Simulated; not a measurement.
**AlGeH4+ (triplet): correlated methods under varied settings**

What do other methods and options give for AlGeH4+ (triplet) at this geometry, and how long do they take?

Method: the settings change from run to run; program: unnamed code, Gaussian basis.

18 further runs of the same task are left out: 6 that didn't finish, 12 set aside as unsound or not needed.

### 1 What is computed

The geometry is a PBE0/def2-TZVP stationary point (not a proven minimum) of the parent state, kept for this charge and spin. No spin-orbit coupling is included. The filled d shell of Ge may be among the frozen orbitals whatever the setting's name suggests; the logs give the count.

6 atoms, charge 1, spin multiplicity 3.

Atoms are counted from 1 here; the program's logs count them from 0.

Bond lengths: Ge1–Al2 2.663 Å, Ge1–H3 1.726 Å, Ge1–H4 1.726 Å, Al2–H3 1.762 Å, Al2–H4 1.762 Å, Al2–H5 1.582 Å, Al2–H6 1.582 Å. Angles: Al2–Ge1–H3 40.7°, Al2–Ge1–H4 40.7°, H3–Ge1–H4 81.4°, Ge1–Al2–H3 39.7°, Ge1–Al2–H4 39.7°, Ge1–Al2–H5 117.5°, Ge1–Al2–H6 117.5°, H3–Al2–H4 79.5°, H3–Al2–H5 110.8°, H3–Al2–H6 110.8°, H4–Al2–H5 110.8°, H4–Al2–H6 110.8°, H5–Al2–H6 124.9°, Ge1–H3–Al2 99.6°, Ge1–H4–Al2 99.6°.

### 2 MP2 on ROHF/cc-pVDZ

File in.yaml:

```yaml
crystal:
  periodic: [false, false, false]
  atoms:
    - {symbol: Ge, position_ang: [0.000000, 0.000000, 0.784674]}
    - {symbol: Al, position_ang: [0.000000, 0.000000, -1.878421]}
    - {symbol: H, position_ang: [-1.125990, -0.000002, -0.523581]}
    - {symbol: H, position_ang: [1.125990, 0.000002, -0.523581]}
    - {symbol: H, position_ang: [0.000002, -1.402706, -2.609571]}
    - {symbol: H, position_ang: [-0.000002, 1.402706, -2.609571]}
basis:
  gaussian: {orbitals: cc-pVDZ, fitting: {mean_field: def2-universal-jkfit}}
total_charge: 1
magnetization: {spin_polarized: false, initial_magnetization: 2}
correlation: {method: mp2, electrons: valence}
```

Command:

```
$ dft run in.yaml --threads 1 --pin off --events-out ev --progress --plain --max-ram 2393MiB
```

Standard output:

```text
Functional definition: HF
  name "HF"
  cite "Fock, Z. Phys. 61, 126 (1930) doi:10.1007/BF01340294"
  parent pbe
  exchange = exact_x
  correlation = 0
466 factors; integrals over basis functions are off by at most 3.9e-1 eV
mean field evaluation 1: about -63106.7353 eV, gradient 1.1e1 eV
mean field evaluation 2: about -63107.9226 eV, gradient 4.8e0 eV
mean field evaluation 4: about -63108.3308 eV, gradient 9.1e-1 eV
mean field evaluation 8: about -63103.7587 eV, gradient 2.0e1 eV
mean field evaluation 16: about -63107.1052 eV, gradient 3.9e-1 eV
mean field -63108.34746845 eV, -2319.1889930912 hartree, gradient 1.7e-6 eV, S^2 2.000000; 3 other end points of the search recorded, 0 dependent functions left out
mean field evaluation 32: about -63108.4214 eV, gradient 4.5e-3 eV
14 core orbitals not correlated: weight in the atoms' cores, before any rotation towards them, 1.000 or more for the frozen orbitals, at most 0.000 for the correlated occupied ones
reference -63108.34746845 eV, -2319.1889930912 hartree; 11, 9 occupied and 40, 42 virtual orbitals, 466 factors
second order -4.04497768 eV of doubles, -0.04690294 eV of singles
Total energy: -63112.43934907 eV, -2319.3393669305 hartree
```

Run time: 2.7 s. Hardware: 1 thread of Arm Neoverse V1, shared host.

### 3 CCSD(T) on ROHF/cc-pVDZ

Changes to in.yaml since step 2:

```diff
@@ -10,5 +10,7 @@
 basis:
-  gaussian: {orbitals: cc-pVDZ, fitting: {mean_field: def2-universal-jkfit}}
+  gaussian: {orbitals: cc-pVDZ}
 total_charge: 1
 magnetization: {spin_polarized: false, initial_magnetization: 2}
-correlation: {method: mp2, electrons: valence}
+correlation: {method: ccsd_t, electrons: outside_noble_gas}
+scf: {lower_state_search: off}
+output: {forces: true}
```

Same command.

Standard output, shortened:

```text
Functional definition: HF
  name "HF"
  cite "Fock, Z. Phys. 61, 126 (1930) doi:10.1007/BF01340294"
  parent pbe
[...]
681 factors; integrals over basis functions are off by at most 1.1e-3 eV
[...]
mean field -63108.34861804 eV, -2319.1890353379 hartree, gradient 1.8e-6 eV, S^2 2.000000; 0 other end points of the search recorded, 0 dependent functions left out
19 core orbitals not correlated: weight in the atoms' cores, before any rotation towards them, 1.000 or more for the frozen orbitals, at most 0.000 for the correlated occupied ones
reference -63108.34861804 eV, -2319.1890353379 hartree; 6, 4 occupied and 40, 42 virtual orbitals, 681 factors
second order -3.61255975 eV of doubles, -0.03549084 eV of singles
cycle   1  -4.39420045 eV  change   -7.5e-1 eV  update   8.0e-2
[...]
cycle  14  -4.76474161 eV  change    2.9e-6 eV  update   1.3e-6
perturbative correction -0.13329214 eV, -0.0048983959 hartree
[...]
Total energy: -63113.24665180 eV, -2319.3690347584 hartree
Atom 0 at     0.000000     0.000000     0.784674 Å, force    -0.000000    -0.000000    -1.855998 eV/Å
Atom 1 at     0.000000     0.000000    -1.878421 Å, force     0.000000     0.000000    -1.989815 eV/Å
Atom 2 at    -1.125990    -0.000002    -0.523581 Å, force    -0.440025    -0.000000     1.442616 eV/Å
Atom 3 at     1.125990     0.000002    -0.523581 Å, force     0.440025    -0.000000     1.442616 eV/Å
Atom 4 at     0.000002    -1.402706    -2.609571 Å, force    -0.000000    -0.208406     0.480291 eV/Å
Atom 5 at    -0.000002     1.402706    -2.609571 Å, force     0.000000     0.208406     0.480291 eV/Å
Dipole moment:     0.000000    -0.000000     0.014989 e Å
Checks for a lower state left out: starts, cluster_reference, orbital_swaps, neighbouring_geometries, increment
```

It took 6.5 s on 1 thread of Arm Neoverse V1, shared host.

From the report: correlation -4.8980 eV; T1 0.035; largest double amplitude 0.04.

### 4 CCSD on ROHF/cc-pVDZ

Changes to in.yaml since step 3:

```diff
@@ -13,4 +13,3 @@
 magnetization: {spin_polarized: false, initial_magnetization: 2}
-correlation: {method: ccsd_t, electrons: outside_noble_gas}
-scf: {lower_state_search: off}
-output: {forces: true}
+correlation: {method: ccsd, electrons: outside_noble_gas, diis_vectors: 2}
+scf: {lower_state_search: light}
```

Launched as before.

Standard output, shortened:

```text
Functional definition: HF
  name "HF"
  cite "Fock, Z. Phys. 61, 126 (1930) doi:10.1007/BF01340294"
  parent pbe
[...]
681 factors; integrals over basis functions are off by at most 1.1e-3 eV
[...]
mean field -63108.34861804 eV, -2319.1890353379 hartree, gradient 1.8e-6 eV, S^2 2.000000; 5 other end points of the search recorded, 0 dependent functions left out
[...]
determinant -63108.34861804 eV, -2319.1890353379 hartree, with singles and doubles -63113.11134847 eV, -2319.3640624530 hartree
determinant -63106.63465567 eV, -2319.1260483825 hartree, with singles and doubles -63112.00550788 eV, -2319.3234235606 hartree
determinant -63105.72939170 eV, -2319.0927805453 hartree, with singles and doubles -63110.67853749 eV, -2319.2746582986 hartree
determinant -63105.46010064 eV, -2319.0828842813 hartree, with singles and doubles -63110.68723373 eV, -2319.2749778792 hartree
19 core orbitals not correlated: weight in the atoms' cores, before any rotation towards them, 1.000 or more for the frozen orbitals, at most 0.000 for the correlated occupied ones
reference -63108.34861804 eV, -2319.1890353379 hartree; 6, 4 occupied and 40, 42 virtual orbitals, 681 factors
second order -3.61255975 eV of doubles, -0.03549084 eV of singles
cycle   1  -4.76312745 eV  change   -4.0e-4 eV  update   1.7e-3
[...]
cycle  12  -4.76474573 eV  change    3.9e-6 eV  update   2.4e-6
Total energy: -63113.11336377 eV, -2319.3641365139 hartree
```

It took 9 s on 1 thread of Arm Neoverse V1, shared host.

From the report: correlation -4.7647 eV; T1 0.035; largest double amplitude 0.04.

### 5 CCSD(T) on ROHF/cc-pVDZ

Changes to in.yaml since step 4:

```diff
@@ -13,3 +13,3 @@
 magnetization: {spin_polarized: false, initial_magnetization: 2}
-correlation: {method: ccsd, electrons: outside_noble_gas, diis_vectors: 2}
-scf: {lower_state_search: light}
+hamiltonian: {pseudopotentials: {relativity: none}}
+correlation: {method: ccsd_t, electrons: valence}
```

The command is unchanged.

Standard output, shortened:

```text
Functional definition: HF
  name "HF"
  cite "Fock, Z. Phys. 61, 126 (1930) doi:10.1007/BF01340294"
  parent pbe
[...]
681 factors; integrals over basis functions are off by at most 1.1e-3 eV
[...]
mean field -63108.34861804 eV, -2319.1890353379 hartree, gradient 1.8e-6 eV, S^2 2.000000; 5 other end points of the search recorded, 0 dependent functions left out
[...]
determinant -63108.34861804 eV, -2319.1890353379 hartree, with singles and doubles -63113.57319604 eV, -2319.3810350382 hartree
determinant -63106.63465567 eV, -2319.1260483825 hartree, with singles and doubles -63112.48060366 eV, -2319.3408830086 hartree
determinant -63105.72939170 eV, -2319.0927805453 hartree, with singles and doubles -63111.12772637 eV, -2319.2911656852 hartree
determinant -63105.46010064 eV, -2319.0828842813 hartree, with singles and doubles -63111.16448480 eV, -2319.2925165326 hartree
14 core orbitals not correlated: weight in the atoms' cores, before any rotation towards them, 1.000 or more for the frozen orbitals, at most 0.000 for the correlated occupied ones
reference -63108.34861804 eV, -2319.1890353379 hartree; 11, 9 occupied and 40, 42 virtual orbitals, 681 factors
second order -4.05697367 eV of doubles, -0.04691052 eV of singles
cycle   1  -5.22468090 eV  change   -1.0e-4 eV  update   1.9e-3
[...]
cycle   7  -5.22636467 eV  change    4.8e-6 eV  update   1.1e-5
perturbative correction -0.15988261 eV, -0.0058755774 hartree
Total energy: -63113.73486531 eV, -2319.3869762743 hartree
```

Run time: 14 s. Hardware: 1 thread of Arm Neoverse V1, shared host.

From the report: correlation -5.3862 eV; T1 0.026; largest double amplitude 0.04.

### 6 BCCD on UHF/cc-pVDZ

Changes to in.yaml since step 5:

```diff
@@ -12,4 +12,5 @@
 total_charge: 1
-magnetization: {spin_polarized: false, initial_magnetization: 2}
+magnetization: {spin_polarized: true, initial_magnetization: 2}
 hamiltonian: {pseudopotentials: {relativity: none}}
-correlation: {method: ccsd_t, electrons: valence}
+correlation: {method: bccd, electrons: outside_noble_gas}
+scf: {lower_state_search: full}
```

Launched as before.

Standard output, shortened:

```text
Functional definition: HF
  name "HF"
  cite "Fock, Z. Phys. 61, 126 (1930) doi:10.1007/BF01340294"
  parent pbe
[...]
681 factors; integrals over basis functions are off by at most 1.1e-3 eV
[...]
mean field -63108.42255611 eV, -2319.1917525119 hartree, gradient 1.3e-6 eV, S^2 2.009499; 8 other end points of the search recorded, 0 dependent functions left out
determinant -63108.42255611 eV, -2319.1917525119 hartree, with singles and doubles -63113.12499864 eV, -2319.3645640874 hartree
determinant -63107.18828183 eV, -2319.1463937686 hartree, with singles and doubles -63112.01775687 eV, -2319.3238737030 hartree
determinant -63105.88481085 eV, -2319.0984920936 hartree, with singles and doubles -63110.68878711 eV, -2319.2750349652 hartree
determinant -63105.88082846 eV, -2319.0983457436 hartree, with singles and doubles -63110.70192213 eV, -2319.2755176681 hartree
determinant -63105.17294347 eV, -2319.0723314499 hartree, with singles and doubles -63110.29117134 eV, -2319.2604228548 hartree
19 core orbitals not correlated: weight in the atoms' cores, before any rotation towards them, 1.000 or more for the frozen orbitals, at most 0.000 for the correlated occupied ones
reference -63108.42255611 eV, -2319.1917525119 hartree; 6, 4 occupied and 40, 42 virtual orbitals, 681 factors
second order -3.60594423 eV of doubles, -0.00000000 eV of singles
cycle   1  -4.69935994 eV  change    3.1e-3 eV  update   1.0e-2
[...]
cycle   9  -4.69640342 eV  change   -2.4e-6 eV  update   8.5e-6
Total energy: -63113.11895953 eV, -2319.3643421542 hartree
```

Wall time 14 s (1 thread of Arm Neoverse V1, shared host).

From the report: ⟨S²⟩ of the determinant 2.009 (pure triplet: 2.00); correlation -4.6964 eV; largest double amplitude 0.04.

### 7 CISD/def2-mTZVP

Changes to in.yaml since step 6:

```diff
@@ -10,7 +10,7 @@
 basis:
-  gaussian: {orbitals: cc-pVDZ}
+  gaussian: {orbitals: def2-mTZVP}
 total_charge: 1
-magnetization: {spin_polarized: true, initial_magnetization: 2}
-hamiltonian: {pseudopotentials: {relativity: none}}
-correlation: {method: bccd, electrons: outside_noble_gas}
-scf: {lower_state_search: full}
+magnetization: {spin_polarized: false, initial_magnetization: 2}
+correlation: {active_space: {ras: {orbitals: [9, 2, 45], electrons: 20, max_holes: 2, max_particles: 2}, fixed_orbitals: true}}
+scf: {lower_state_search: off}
+output: {forces: true}
```

Same command.

Standard output, shortened:

```text
Functional definition: HF
  name "HF"
  cite "Fock, Z. Phys. 61, 126 (1930) doi:10.1007/BF01340294"
  parent pbe
[...]
678 factors; integrals over basis functions are off by at most 5.9e-4 eV
[...]
mean field -63109.04830963 eV, -2319.2147485297 hartree, gradient 5.4e-6 eV, S^2 2.000000; 0 other end points of the search recorded, 0 dependent functions left out
reference -63109.04830963 eV, -2319.2147485297 hartree; 25, 23 occupied and 45, 47 virtual orbitals, 678 factors
state -63115.29094459 eV, -2319.4441611330 hartree
[...]
Total energy: -63115.29094459 eV, -2319.4441611330 hartree
Atom 0 at     0.000000     0.000000     0.784674 Å, force     0.000000     0.000000    -2.371238 eV/Å
Atom 1 at     0.000000     0.000000    -1.878421 Å, force    -0.000000     0.000000    -2.175724 eV/Å
Atom 2 at    -1.125990    -0.000002    -0.523581 Å, force    -0.317324    -0.000000     1.709022 eV/Å
Atom 3 at     1.125990     0.000002    -0.523581 Å, force     0.317324    -0.000000     1.709022 eV/Å
Atom 4 at     0.000002    -1.402706    -2.609571 Å, force     0.000000    -0.087389     0.564459 eV/Å
Atom 5 at    -0.000002     1.402706    -2.609571 Å, force     0.000000     0.087389     0.564459 eV/Å
Dipole moment:    -0.000000     0.000000     0.042957 e Å
Checks for a lower state left out: starts, cluster_reference, orbital_swaps, neighbouring_geometries, increment
```

It took 56 s on 1 thread of Arm Neoverse V1, shared host; peak memory 0.41 GiB.

From the report: 351,222 determinants.

### 8 The runs in one table


```
                  level         correlated  functions  energy (eV)  from UCCSDT(Q) (meV)   time
    MP2 on ROHF/cc-pVDZ            valence         65  -63112.4393                        2.7 s
CCSD(T) on ROHF/cc-pVDZ  outside noble gas         65  -63113.2467                  58.2  6.5 s
   CCSD on ROHF/cc-pVDZ  outside noble gas         65  -63113.1134                 191.5    9 s
CCSD(T) on ROHF/cc-pVDZ            valence         65  -63113.7349                         14 s
    BCCD on UHF/cc-pVDZ  outside noble gas         65  -63113.1190                         14 s
        CISD/def2-mTZVP            valence         70  -63115.2909                         56 s
```

### 9 Summary of results

| quantity | value |
| --- | --- |
| runs | 6 |
| quickest | MP2 on ROHF/cc-pVDZ, 2.7 s |
| slowest | CISD/def2-mTZVP, 56 s |

**Reading.** Total energies in different bases, with other cores or another treatment of relativity can't be set against each other. CISD/def2-mTZVP took 20 times as long as MP2 on ROHF/cc-pVDZ; the jobs differ in more than the method. Among the correlated runs with a miss given, it spans +58 to +191 meV.
